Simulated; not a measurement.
**ZrTaN: from a guess to a relaxed structure**

Where does this trial cell of ZrTaN go when cell and atoms are let free?

Computed with an electronic-structure code (DFT PBE, scalar-relativistic, plane waves, PAW, unless a step's input says otherwise).

**1. The system as given**

The structure is hexagonal, space group P-6m2 (No. 187). Conventional cell: a = 3.576 Å, b = 3.576 Å, c = 3.940 Å, α = 90.00°, β = 90.00°, γ = 120.00°. Zr (site symmetry -6m2) is surrounded by 6 Ta at 2.85 Å and 6 N at 2.85 Å. Around Ta (site symmetry -6m2) lie 3 N at 2.06 Å. Around N (site symmetry -6m2) lie 3 Ta at 2.06 Å and 6 Zr at 2.85 Å.

Coordinates:

```xyz
3
Lattice="3.5759 0.0000 0.0000 -1.7880 3.0968 0.0000 0.0000 0.0000 3.9396" Properties=species:S:1:pos:R:3 pbc="T T T"
Zr    1.7880    1.0323    0.0000
Ta    0.0000    2.0646    1.9698
N     0.0000    0.0000    1.9698
```

A structure generator made this guess: species swapped into a database cell of SrPPt (P-6m2, No. 187), with Zr on the Sr sites, Ta on the P sites and N on the Pt sites. Lengths come from tabulated atomic sizes and are only a guess.

**2. Probe: one point on a coarse mesh**

The input, input.yaml:

```yaml
crystal:
  lattice:
    - [3.57592516, 0.0, 0.0]
    - [-1.78796258, 3.09684203, 0.0]
    - [0.0, 0.0, 3.93957003]
  atoms:
    - { symbol: Zr, position: [0.66666667, 0.33333333, 0.0] }
    - { symbol: Ta, position: [0.33333333, 0.66666667, 0.5] }
    - { symbol: "N", position: [0.0, 0.0, 0.5] }
basis:
  ecutwfc: 420
kpoints:
  mp_grid: { grid: [6, 6, 4] }
hamiltonian:
  xc: pbe
scf:
  occupations: { method: gaussian, width: 0.1 }
  lower_state_search: "off"
output:
  forces: true
  stress: true
  eigenvalues: true
```

Command:

```
> dft run input.yaml --threads 1 --pin off --max-ram 2560MiB --backend cpu --events-out ev --progress --plain --runs-dir out
```

The program printed (excerpt; [...] marks lines left out):

```text
Warning: RAYON_NUM_THREADS=1 ignored (pool sized by the plan → 1); use --threads N
[...]
Pseudopotentials: kind: paw
Pseudopotential: Zr, paw, valence charge 12, recommended cutoff 420 eV (normal), Zr.paw
Pseudopotential: Ta, paw, valence charge 13, recommended cutoff 420 eV (normal), Ta.paw
Pseudopotential: N, paw, valence charge 5, recommended cutoff 420 eV (normal), N.paw
Functional definition: PBE
[...]
Crystal: 3 atoms, lattice volume = 43.627 Å³
Basis set: ecut = 420 eV, 847 PW (Γ), exchange–correlation on 48×48×54 points (8 copies of the dense FFT grid, shifted against one another)
Bands: 19, of which v1, the nominal top of the filled ones, is band 15 counted from 1 (14 counted from 0)
Symmetry: 12 space group operations
[...]
Free energy (F): -14499.511902 eV
[...]
E sigma→0 (E₀):  -14499.508971 eV
Entropy (-TS):   -0.005863 eV (-1.954 meV/atom)
Fermi energy:    17.559356 eV
[...]
--- Forces (eV/Å), atoms counted from 1 ---
  atom   1  Zr     0.00000000    -0.00000000     0.00000000
  atom   2  Ta     0.00000000    -0.00000000     0.00000000
  atom   3  N      0.00000000    -0.00000000     0.00000000
[...]
--- Stress (GPa, compression-positive) ---
       14.379510       0.000000       0.000000
        0.000000      14.379510       0.000000
        0.000000       0.000000      21.494577
  P = ⅓ Tr σ = 16.7512 GPa (167.512 kbar)
--- Band table (eV; the first three rows and the last of 21) ---
  k-point 0: bands = ["-49.8460", "-31.3132", "-16.6073", "-16.6073", "-16.4159", "-9.4243", "-9.2743", "-9.2743", "1.3428", "11.3472", "11.3472", "12.8464", "13.8712", "16.0290", "17.2808", "17.2808", "18.2779", "18.2779", "21.3452"]
[...]
```

It took 2.3 s on 1 thread of Arm Neoverse V1, shared host; peak memory 0.31 GiB.

From the probe: pressure 16.8 GPa, largest force 0.00 eV/Å, gap on this mesh none (metal). A cheap, loose relaxation comes first.

**3. Spin check on a coarse mesh**

Edit input.yaml of step 2 so:

```diff
@@ -7,3 +7,3 @@
     - { symbol: Zr, position: [0.66666667, 0.33333333, 0.0] }
-    - { symbol: Ta, position: [0.33333333, 0.66666667, 0.5] }
+    - { symbol: Ta, position: [0.33333333, 0.66666667, 0.5], spin: 1.0 }
     - { symbol: "N", position: [0.0, 0.0, 0.5] }
@@ -22 +22,4 @@
   eigenvalues: true
+  populations: true
+magnetization:
+  spin_polarized: true
```

Command:

```
> dft run input.yaml --threads 1 --pin off --max-ram 2560MiB --backend cpu --events-out ev --progress --plain --runs-dir out
```

The program printed (excerpt; [...] marks lines left out):

```text
[...]
SCF converged after 17 iterations
Magnetization: 0.0000 μB (15.0000 up, 15.0000 down)
Absolute magnetization: 0.0000 μB (∫|ρ↑−ρ↓|, with the PAW one-centre terms)
Spin contamination: 0.0000 ħ² per cell (⟨S²⟩ above its minimum at these occupations)
Per-site moments (μB) at R_I (Å): [(-5.123440632859103e-7, 1.1770690635354357), (3.4467754885158293e-7, 0.8516315583313907), (9.779240245130585e-7, 0.8516315583313907)]
[...]
  k-point 0 ↑: bands = ["-49.8462", "-31.3131", "-16.6075", "-16.6075", "-16.4161", "-9.4242", "-9.2742", "-9.2742", "1.3428", "11.3472", "11.3472", "12.8464", "13.8712", "16.0291", "17.2808", "17.2808", "18.2779", "18.2779", "21.3452", "21.3452"]
[...]
--- Löwdin populations: 3 sites ---
  site symbol       q [e]    m [muB]
     0     Zr     11.6727    -0.0000
     1     Ta     12.5981     0.0000
     2      N      5.6045     0.0000
  spilling = 0.004154 (of n_electrons = 30.000000)
```

It took 8.9 s on 1 thread of Arm Neoverse V1, shared host; peak memory 0.33 GiB.

By site:

```
atom  Löwdin electrons
 Zr1             11.67
 Ta2             12.60
  N3              5.60
```

The same cell is solved with trial moments on Ta. The largest site moment that stays is 0.00 μB and the cell's total 0.00 μB. The workflow keeps spin only above 0.25 μB on a site, so the next run goes without spin.

[end of part 1 of 3]
